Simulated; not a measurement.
# Li2HfN2: further runs on the relaxed cell, part 2 of 3

The task, for Li2HfN2: repeat the electronic structure at other levels of theory.

DFT PBE, scalar-relativistic, plane waves, PAW. The steps go on from the part before. Steps at another level of theory say so in their titles or inputs.

### 5 Level of theory: PBE with spin-orbit coupling

Contents of input.yaml:

```yaml
crystal:
  lattice:
    - [3.2585338356, 0.0, 0.0]
    - [-1.6292669178, 2.8219730807, 0.0]
    - [0.0, 0.0, 5.4685442968]
  atoms:
    - { symbol: Li, position: [0.6666666667, 0.3333333333, 0.3817976846] }
    - { symbol: Li, position: [0.3333333333, 0.6666666667, 0.6182023154] }
    - { symbol: Hf, position: [0.0, 0.0, 0.0] }
    - { symbol: "N", position: [0.6666666667, 0.3333333333, 0.7783771888] }
    - { symbol: "N", position: [0.3333333333, 0.6666666667, 0.2216228112] }
basis:
  ecutwfc: 420
kpoints:
  mp_grid: { grid: [9, 9, 6] }
  band_path:
    path:
      - [[0.0, 0.0, 0.0], [0.5, 0.0, 0.0], [0.33333333, 0.33333333, 0.0], [0.0, 0.0, 0.0], [0.0, 0.0, 0.5], [0.5, 0.0, 0.5], [0.33333333, 0.33333333, 0.5], [0.0, 0.0, 0.5]]
      - [[0.5, 0.0, 0.5], [0.5, 0.0, 0.0]]
      - [[0.33333333, 0.33333333, 0.5], [0.33333333, 0.33333333, 0.0]]
    npoints: 10
hamiltonian:
  xc: pbe
scf:
  occupations: { method: gaussian, width: 0.02 }
output:
  forces: true
  stress: true
  eigenvalues: true
  populations: true
  dos: { projected: true, de: 0.02 }
  bader: false
magnetization:
  noncollinear: true
  spin_orbit: true
```

Standard output:

```text
Warning: RAYON_NUM_THREADS=1 ignored (pool sized by the plan → 1); use --threads N
Engine: dft, aarch64-unknown-linux-gnu
Pseudopotentials: kind: paw_fr
Pseudopotential: Li, paw_fr, valence charge 3, recommended cutoff 420 eV (normal), Li.paw#standard-fr
Pseudopotential: Hf, paw_fr, valence charge 26, recommended cutoff 420 eV (normal), Hf.paw#standard-fr
Pseudopotential: N, paw_fr, valence charge 5, recommended cutoff 420 eV (normal), N.paw#standard-fr
Functional definition: PBE
  parameter kappa = 0.804
  parameter beta = 0.06672455060314922
  exchange = pbe_x(kappa = kappa, mu = beta*pi^2/3)
  correlation = pbe_c(beta = beta)
non-collinear run that drives no moment, with spin-orbit: no starting moment large enough to seed its density (crystal.atoms[].spin), no starting occupations that ask for one, no magnetisation constraint and no magnetic field, so the semilocal B_xc is pinned to zero
Crystal: 5 atoms, lattice volume = 50.286 Å³
Basis set: ecut = 420 eV, 1003 PW (Γ), exchange–correlation on 48×48×80 points (8 copies of the dense FFT grid, shifted against one another)
Bands: 52, of which v1, the nominal top of the filled ones, is band 42 counted from 1 (41 counted from 0)
Symmetry: 12 space group operations + 12 with time reversal
Magnetic group: BNS 164.86 (UNI 1316), of the structure as read, at distance tolerance 3.7e-5 Å
k-points: 62 of 486
Projection manifold: j_resolved (fully-relativistic pseudo-atomic orbitals)
Non-local potential: Li, projectors of the file, l = 0: 3, l = 1: 4, l = 2: 2
Non-local potential: Hf, projectors of the file, l = 0: 3, l = 1: 4, l = 2: 4, l = 3: 6
Non-local potential: N, projectors of the file, l = 0: 2, l = 1: 4, l = 2: 2
PAW form: soft (Blöchl's): semilocal exchange-correlation on the pseudo side does not see the compensation charge
PAW one-centre angular grid: Li, 110 points (default); XC on 64 Gauss nodes
PAW one-centre angular grid: Hf, 590 points (default); XC on 64 Gauss nodes
PAW one-centre angular grid: N, 110 points (default); XC on 64 Gauss nodes
Initial density: superposition of atomic densities (chi_scale 0.1, normalization cell, long waves kept (reshape's long-wave potential 0.07 eV rms))
Initial wavefunctions: pseudopotential atomic-orbital guess
Functional: x = pbe(κ = 0.804, μ = 0.2195149727645171), c = pbe(β = 0.06672455060314922)
SCF iter   1: F=—  HF=-16923.719080 eV  |F-HF|=—  |Δ(HF+E_count)|=         —  Δρ=5.99e-2  dr2=1.64e0  dr2_m=0.00e0 (ungated)  ethr=3.10e-3  |M|=0.00e0 ∫|m|=0.00e0 μB  |m|>n=0.0e0 m-floor=0.0e0 τ_xc=0.0e0  β_m=0.30  ⟨swp⟩=6.8  Hψ=6803  notcnv=0
preconditioner: auto → Resta (q_TF=auto, 2.648 Å⁻¹)  ε∞=4.5  [insulator: Δε(μ)=1.983 eV  Ē_g=16.209 eV  σ=0.020 eV  W_gap=1.00  n_scr=22 (ndim 8)  ℏωp=30.5 eV  f_vac=0.000  D(μ)=0.00/eV (n_scr^D=0)  ε∞_Penn≈4.5]
spin=Noncollinear: Resta preconditioning applied to the charge; magnetization (m_x, m_y, m_z) channels mix plain (no charge-response kernel on spin).
SCF iter   2: F=—  HF=-16923.390959 eV  |F-HF|=—  |Δ(HF+E_count)|=   3.28e-1  Δρ=4.14e-2  dr2=7.53e-1  dr2_m=0.00e0 (ungated)  ethr=3.10e-3  |M|=0.00e0 ∫|m|=0.00e0 μB  |m|>n=0.0e0 m-floor=0.0e0 τ_xc=0.0e0  β_m=0.56  ⟨swp⟩=2.0  Hψ=2081  notcnv=0  defer=170
SCF iter   3: F=—  HF=-16923.218555 eV  |F-HF|=—  |Δ(HF+E_count)|=   1.72e-1  Δρ=1.19e-2  dr2=6.06e-2  dr2_m=0.00e0 (ungated)  ethr=1.79e-3  |M|=0.00e0 ∫|m|=0.00e0 μB  |m|>n=0.0e0 m-floor=0.0e0 τ_xc=0.0e0  β_m=0.53  ⟨swp⟩=2.0  Hψ=3052  notcnv=0  defer=172
SCF iter   4: F=—  HF=-16923.213790 eV  |F-HF|=—  |Δ(HF+E_count)|=   4.76e-3  Δρ=5.56e-3  dr2=1.52e-2  dr2_m=0.00e0 (ungated)  ethr=1.44e-4  |M|=0.00e0 ∫|m|=0.00e0 μB  |m|>n=0.0e0 m-floor=0.0e0 τ_xc=0.0e0  β_m=0.74  ⟨swp⟩=2.2  Hψ=3063  notcnv=0  defer=172
SCF iter   5: F=—  HF=-16923.218794 eV  |F-HF|=—  |Δ(HF+E_count)|=   5.00e-3  Δρ=2.68e-3  dr2=2.84e-3  dr2_m=0.00e0 (ungated)  ethr=3.62e-5  |M|=0.00e0 ∫|m|=0.00e0 μB  |m|>n=0.0e0 m-floor=0.0e0 τ_xc=0.0e0  β_m=0.83  ⟨swp⟩=2.1  Hψ=2566  notcnv=0  defer=172
SCF iter   6: F=—  HF=-16923.218911 eV  |F-HF|=—  |Δ(HF+E_count)|=   1.18e-4  Δρ=4.45e-4  dr2=1.56e-4  dr2_m=0.00e0 (ungated)  ethr=6.75e-6  |M|=0.00e0 ∫|m|=0.00e0 μB  |m|>n=0.0e0 m-floor=0.0e0 τ_xc=0.0e0  β_m=0.92  ⟨swp⟩=2.0  Hψ=2622  notcnv=0  defer=172
SCF iter   7: F=—  HF=-16923.219042 eV  |F-HF|=—  |Δ(HF+E_count)|=   1.30e-4  Δρ=1.50e-4  dr2=1.25e-5  dr2_m=0.00e0 (ungated)  ethr=3.71e-7  |M|=0.00e0 ∫|m|=0.00e0 μB  |m|>n=0.0e0 m-floor=0.0e0 τ_xc=0.0e0  β_m=0.96  ⟨swp⟩=2.0  Hψ=2822  notcnv=0  defer=172
SCF iter   8: F=—  HF=-16923.219056 eV  |F-HF|=—  |Δ(HF+E_count)|=   1.44e-5  Δρ=2.81e-5  dr2=3.69e-7  dr2_m=0.00e0 (ungated)  ethr=2.97e-8  |M|=0.00e0 ∫|m|=0.00e0 μB  |m|>n=0.0e0 m-floor=0.0e0 τ_xc=0.0e0  β_m=0.98  ⟨swp⟩=2.0  Hψ=2457  notcnv=0  defer=172
SCF iter   9: F=-16923.219056 eV  HF=-16923.219056 eV  |F-HF|=6.28e-9  |Δ(HF+E_count)|=   2.85e-7  Δρ=5.35e-6  dr2=1.33e-8  dr2_m=0.00e0 (ungated)  ethr=2.38e-10  |M|=0.00e0 ∫|m|=0.00e0 μB  |m|>n=0.0e0 m-floor=0.0e0 τ_xc=0.0e0  ⟨swp⟩=12.4  Hψ=7869  notcnv=0
SCF 1 converged in 9 iterations: F = -16923.219056 eV  dr2 = 1.33e-8
NSCF: frozen V_eff on 93 k-points
SCF converged after 9 iterations
Magnetization: |M| = 0.0000 μB,  M = (+0.0000, +0.0000, +0.0000) μB
Absolute magnetization: 0.0000 μB (∫|m|)
  site 0: m = (+0.0000, +0.0000, +0.0000) μB, |m| = 0.0000 μB  (R = 0.86 Å)
  site 1: m = (+0.0000, +0.0000, +0.0000) μB, |m| = 0.0000 μB  (R = 0.86 Å)
  site 2: m = (+0.0000, +0.0000, +0.0000) μB, |m| = 0.0000 μB  (R = 0.92 Å)
  site 3: m = (+0.0000, +0.0000, +0.0000) μB, |m| = 0.0000 μB  (R = 0.86 Å)
  site 4: m = (+0.0000, +0.0000, +0.0000) μB, |m| = 0.0000 μB  (R = 0.86 Å)
Free energy (F): -16923.219056 eV
Harris-Foulkes:  -16923.219056 eV  (|F-HF|=6.28e-9)
Internal energy: -16923.219056 eV  (E = F + TS)
E sigma→0 (E₀):  -16923.219056 eV
Fermi energy:    13.030934 eV
--- Per-component energies (eV) ---
  E_band       = -203.753016
  E_kinetic    = 729.537617
  E_local      = -7458.600063  (includes V_loc(G=0)·N_el)
  E_nonlocal   = -1220.257760
  E_hartree    = 3417.354269
  E_xc         = -443.831355
  E_vxc        = -449.874382  (∫ρ·V_xc dr)
  E_paw        = -7242.164749  (= ΣΔE_a)
  E_vpaw       = 1360.735569  (= ΣTr[D̂ρ^β])
  E_aug_tail   = 0.000231  (compensation charges beyond the density's cutoff)
  E_ewald      = -4705.257246
  E_smearing   = -0.000000  (= −TS)
  E_closure    = -0.000000  (closes the sum)
  Σ components = -16923.219056   (vs F -16923.219056, Δ=0.00e0)
--- Forces (eV/Å), atoms counted from 1 ---
  atom   1  Li    -0.00000000    -0.00000000    -0.00389314
  atom   2  Li     0.00000000     0.00000000     0.00389314
  atom   3  Hf     0.00000000    -0.00000000     0.00000000
  atom   4  N     -0.00000000     0.00000000     0.01167517
  atom   5  N      0.00000000    -0.00000000    -0.01167517
  max |Σ_I F_I| component: 4.63e-18 eV/Å
--- Stress (GPa, compression-positive) ---
       -0.236832       0.000000       0.000000
       -0.000000      -0.236832      -0.000000
        0.000000      -0.000000      -0.124144
  P = ⅓ Tr σ = -0.1993 GPa (-1.993 kbar)
--- Band table (eV; the first three rows and the last of 62) ---
  k-point 0: bands = ["-48.8166", "-48.8166", "-32.3731", "-32.3731", "-32.1969", "-32.1969", "-23.1015", "-23.1015", "-15.5202", "-15.5202", "-15.1985", "-15.1985", "-1.9209", "-1.9209", "-0.3267", "-0.3267", "0.3427", "0.3427", "0.3453", "0.3453", "0.5211", "0.5211", "2.0661", "2.0661", "2.0892", "2.0892", "2.0934", "2.0934", "2.1686", "2.1686", "7.2032", "7.2032", "9.2635", "9.2635", "9.3320", "9.3320", "11.7073", "11.7073", "12.0414", "12.0414", "12.1174", "12.1174", "15.4667", "15.4667", "15.5266", "15.5266", "16.0063", "16.0063", "16.5436", "16.5436", "19.3319", "19.3319"]
  k-point 1: bands = ["-48.8166", "-48.8166", "-32.3733", "-32.3733", "-32.1968", "-32.1968", "-23.1015", "-23.1015", "-15.5202", "-15.5202", "-15.1985", "-15.1985", "-1.9062", "-1.9062", "-0.3510", "-0.3510", "0.3427", "0.3427", "0.3452", "0.3452", "0.5121", "0.5121", "2.0661", "2.0661", "2.0892", "2.0892", "2.0930", "2.0930", "2.1644", "2.1644", "7.3901", "7.3901", "9.2806", "9.2806", "9.3494", "9.3494", "11.3281", "11.3281", "11.9942", "11.9942", "12.0690", "12.0690", "15.4662", "15.4662", "15.5048", "15.5048", "16.1023", "16.1023", "16.8704", "16.8704", "19.4887", "19.4887"]
  k-point 2: bands = ["-48.8166", "-48.8166", "-32.3736", "-32.3736", "-32.1965", "-32.1965", "-23.1015", "-23.1015", "-15.5201", "-15.5201", "-15.1984", "-15.1984", "-1.8754", "-1.8754", "-0.4017", "-0.4017", "0.3426", "0.3426", "0.3451", "0.3451", "0.4954", "0.4954", "2.0661", "2.0661", "2.0892", "2.0892", "2.0921", "2.0921", "2.1568", "2.1568", "7.8617", "7.8617", "9.3162", "9.3162", "9.3858", "9.3858", "10.5416", "10.5416", "11.9013", "11.9013", "11.9728", "11.9728", "15.4451", "15.4451", "15.4616", "15.4616", "16.2787", "16.2787", "17.6737", "17.6737", "19.1853", "19.1853"]
  k-point 61: bands = ["-48.7813", "-48.7813", "-32.2755", "-32.2755", "-32.2755", "-32.2755", "-23.2297", "-23.2297", "-15.7216", "-15.7216", "-15.5675", "-15.5675", "-0.5482", "-0.5482", "-0.4445", "-0.4445", "0.3389", "0.3389", "0.3792", "0.3792", "0.4485", "0.4485", "2.0778", "2.0778", "2.0927", "2.0927", "2.1011", "2.1011", "2.1478", "2.1478", "8.4793", "8.4793", "8.6809", "8.6809", "8.7952", "8.7952", "9.6786", "9.6786", "10.0679", "10.0679", "10.0758", "10.0758", "16.2060", "16.2060", "16.4895", "16.4895", "16.7321", "16.7321", "17.9909", "17.9909", "20.8141", "20.8141"]
--- Löwdin populations: 5 sites ---
  site symbol       q [e]
     0     Li      2.3058
     1     Li      2.3058
     2     Hf     25.0607
     3      N      6.0504
     4      N      6.0504
  spilling = 0.005404 (of n_electrons = 42.000000)
```

It took 82 s on 1 thread of an Arm CPU, shared host; peak memory 0.63 GiB.

Site by site:

```csv
atom,Löwdin electrons
Li1,2.31
Li2,2.31
Hf3,25.06
N4,6.05
N5,6.05
```

The Löwdin counts miss 0.23 of the 42 electrons, which the atomic orbitals do not span, so they are no charges.

bands.tsv at the labelled points (eV, zero at the valence-band top; the bands nearest the gap):

```
point  band 39  band 40  band 41  band 42  band 43  band 44  band 45  band 46
    Γ    -0.08    -0.08     0.00     0.00     3.35     3.35     3.41     3.41
    M    -1.46    -1.46    -1.20    -1.20     1.97     1.97     5.56     5.56
    K    -2.22    -2.22    -1.42    -1.42     3.39     3.39     4.81     4.81
    Γ    -0.08    -0.08     0.00     0.00     3.35     3.35     3.41     3.41
    A    -0.26    -0.26    -0.19    -0.19     3.31     3.31     3.32     3.32
    L    -0.98    -0.98    -0.78    -0.78     1.80     1.80     4.47     4.47
    H    -2.05    -2.05    -2.04    -2.04     4.09     4.09     4.37     4.37
    A    -0.26    -0.26    -0.19    -0.19     3.31     3.31     3.32     3.32
    L    -0.98    -0.98    -0.78    -0.78     1.80     1.80     4.47     4.47
    M    -1.46    -1.46    -1.20    -1.20     1.97     1.97     5.56     5.56
    H    -2.05    -2.05    -2.04    -2.04     4.09     4.09     4.37     4.37
    K    -2.22    -2.22    -1.42    -1.42     3.39     3.39     4.81     4.81
```

Highest filled and lowest empty level along the path:

```
distance (1/Å)  highest filled (eV)  lowest empty (eV)
          0.00                 0.00               3.35
          0.45                -0.37               2.84
          0.89                -1.16               2.09
          1.24                -1.34               2.17
          1.50                -1.36               3.06
          1.76                -1.42               3.39
          2.27                -0.82               3.41
          2.78                -0.31               3.38
          3.16                -0.02               3.35
          3.39                -0.13               3.33
          3.62                -0.19               3.31
          4.06                -0.84               2.61
          4.51                -0.86               1.88
          4.86                -0.92               2.01
          5.11                -1.42               3.05
          5.37                -2.04               4.09
          5.89                -1.09               3.12
          6.40                -0.58               3.17
          6.71                -0.79               1.81
          6.94                -0.99               1.89
          7.17                -1.19               1.97
          7.35                -2.06               4.00
          7.58                -1.70               3.60
          7.81                -1.42               3.39
```

States per cell in windows of 1 eV, from dos.tsv and pdos.tsv (zero at the valence-band top):

```
from  to  total  Li 2s  Hf 5d  N 2p
  -4  -3   2.57   0.16   0.56  1.68
  -3  -2   3.95   0.06   0.88  2.82
  -2  -1   2.64   0.05   0.21  2.23
  -1   0   1.35   0.02   0.06  1.21
   0   1   0.00   0.00   0.00  0.00
   1   2   0.04   0.00   0.03  0.01
   2   3   1.19   0.05   0.78  0.27
   3   4   1.24   0.03   0.91  0.21
   4   5   1.80   0.13   1.09  0.31
   5   6   2.50   0.30   1.39  0.35
   6   7   1.24   0.20   0.53  0.12
```

Below -4 eV lie 31 or so more states.

### 6 Band edges anywhere in the zone (PBE with spin-orbit coupling)

Contents of input.yaml:

```yaml
crystal:
  lattice:
    - [3.2585338356, 0.0, 0.0]
    - [-1.6292669178, 2.8219730807, 0.0]
    - [0.0, 0.0, 5.4685442968]
  atoms:
    - { symbol: Li, position: [0.6666666667, 0.3333333333, 0.3817976846] }
    - { symbol: Li, position: [0.3333333333, 0.6666666667, 0.6182023154] }
    - { symbol: Hf, position: [0.0, 0.0, 0.0] }
    - { symbol: "N", position: [0.6666666667, 0.3333333333, 0.7783771888] }
    - { symbol: "N", position: [0.3333333333, 0.6666666667, 0.2216228112] }
basis:
  ecutwfc: 420
kpoints:
  mp_grid: { grid: [9, 9, 6] }
  band_path: { path: [VBM, CBM], npoints: 2 }
hamiltonian:
  xc: pbe
scf:
  occupations: { method: gaussian, width: 0.02 }
output:
  forces: false
  stress: false
  eigenvalues: true
magnetization:
  noncollinear: true
  spin_orbit: true
checkpoint:
  read: start.run
  write: ck
  compress: false
  write_wavefunctions: false
  write_every: 100000
```

Standard output, shortened:

```text
[...]
SCF converged after 3 iterations
Magnetization: |M| = 0.0000 μB,  M = (+0.0000, +0.0000, +0.0000) μB
Absolute magnetization: 0.0000 μB (∫|m|)
  site 0: m = (+0.0000, +0.0000, +0.0000) μB, |m| = 0.0000 μB  (R = 0.86 Å)
  site 1: m = (+0.0000, +0.0000, +0.0000) μB, |m| = 0.0000 μB  (R = 0.86 Å)
  site 2: m = (+0.0000, +0.0000, +0.0000) μB, |m| = 0.0000 μB  (R = 0.92 Å)
  site 3: m = (+0.0000, +0.0000, +0.0000) μB, |m| = 0.0000 μB  (R = 0.86 Å)
  site 4: m = (+0.0000, +0.0000, +0.0000) μB, |m| = 0.0000 μB  (R = 0.86 Å)
Free energy (F): -16923.219003 eV
[...]
E sigma→0 (E₀):  -16923.219003 eV
Fermi energy:    13.030937 eV
[...]
--- Band table (eV; the first three rows and the last of 62) ---
[...]
```

Run time: 1.8 min. Hardware: 1 thread of an Arm CPU, shared host; peak memory 0.55 GiB.

### 7 Eigenvalues a small step from each edge (PBE with spin-orbit coupling)

Edit input.yaml of step 6 so:

```diff
@@ -15,3 +15,2 @@
   mp_grid: { grid: [9, 9, 6] }
-  band_path: { path: [VBM, CBM], npoints: 2 }
 hamiltonian:
@@ -24,2 +23,35 @@
   eigenvalues: true
+  eigenstates:
+    kpoints:
+      - [0.0, 0.0, 0.0]
+      - [0.010372235, -0.005186118, 0.0]
+      - [-0.010372235, 0.005186118, 0.0]
+      - [0.0, 0.008982619, 0.0]
+      - [0.0, -0.008982619, 0.0]
+      - [0.0, 0.0, 0.017406917]
+      - [0.0, 0.0, -0.017406917]
+      - [0.007334278, 0.002684532, 0.0]
+      - [-0.007334278, -0.002684532, 0.0]
+      - [0.007334278, -0.003667139, 0.012308549]
+      - [-0.007334278, 0.003667139, -0.012308549]
+      - [0.0, 0.006351671, 0.012308549]
+      - [0.0, -0.006351671, -0.012308549]
+      - [0.005988413, 0.002191911, 0.010049888]
+      - [-0.005988413, -0.002191911, -0.010049888]
+      - [0.0, 0.5, 0.5]
+      - [0.010372235, 0.494813882, 0.5]
+      - [-0.010372235, 0.505186118, 0.5]
+      - [0.0, 0.508982619, 0.5]
+      - [0.0, 0.491017381, 0.5]
+      - [0.0, 0.5, 0.517406917]
+      - [0.0, 0.5, 0.482593083]
+      - [0.007334278, 0.502684532, 0.5]
+      - [-0.007334278, 0.497315468, 0.5]
+      - [0.007334278, 0.496332861, 0.512308549]
+      - [-0.007334278, 0.503667139, 0.487691451]
+      - [0.0, 0.506351671, 0.512308549]
+      - [0.0, 0.493648329, 0.487691451]
+      - [0.005988413, 0.502191911, 0.510049888]
+      - [-0.005988413, 0.497808089, 0.489950112]
+    e_range: [-3.302154, 3.302154]
 magnetization:
```

Standard output, shortened:

```text
[...]
NSCF: frozen V_eff on 30 k-points
SCF converged after 3 iterations
Magnetization: |M| = 0.0000 μB,  M = (+0.0000, +0.0000, +0.0000) μB
Absolute magnetization: 0.0000 μB (∫|m|)
  site 0: m = (+0.0000, +0.0000, +0.0000) μB, |m| = 0.0000 μB  (R = 0.86 Å)
  site 1: m = (+0.0000, +0.0000, +0.0000) μB, |m| = 0.0000 μB  (R = 0.86 Å)
  site 2: m = (+0.0000, +0.0000, +0.0000) μB, |m| = 0.0000 μB  (R = 0.92 Å)
  site 3: m = (+0.0000, +0.0000, +0.0000) μB, |m| = 0.0000 μB  (R = 0.86 Å)
  site 4: m = (+0.0000, +0.0000, +0.0000) μB, |m| = 0.0000 μB  (R = 0.86 Å)
Free energy (F): -16923.219003 eV
[...]
E sigma→0 (E₀):  -16923.219003 eV
Fermi energy:    13.030937 eV
[...]
--- Band table (eV; the first three rows and the last of 62) ---
[...]
```

Wall time 53 s (1 thread of an Arm CPU, shared host); peak memory 0.56 GiB.

The search puts the valence top at k = (0.000, 0.000, 0.000) and the conduction bottom at (0.000, 0.500, 0.500), 1.80 eV apart.

Effective masses from the curvature, by central differences over 0.02 1/Å, in electron masses along Cartesian directions (n/a: flat, of the wrong sign, or not an extremum):

```csv
carrier,band,x,y,z,[110],[101],[011],[111]
hole,42 spinor,0.34,0.34,2.63,0.34,0.59,0.60,0.47
hole,41 spinor,0.34,0.34,2.63,0.34,0.59,0.60,0.47
electron,43 spinor,0.28,2.20,2.67,0.50,0.51,2.21,0.67
electron,44 spinor,0.28,2.20,2.67,0.50,0.51,2.21,0.67
```

(Continued in part 3 of 3.)
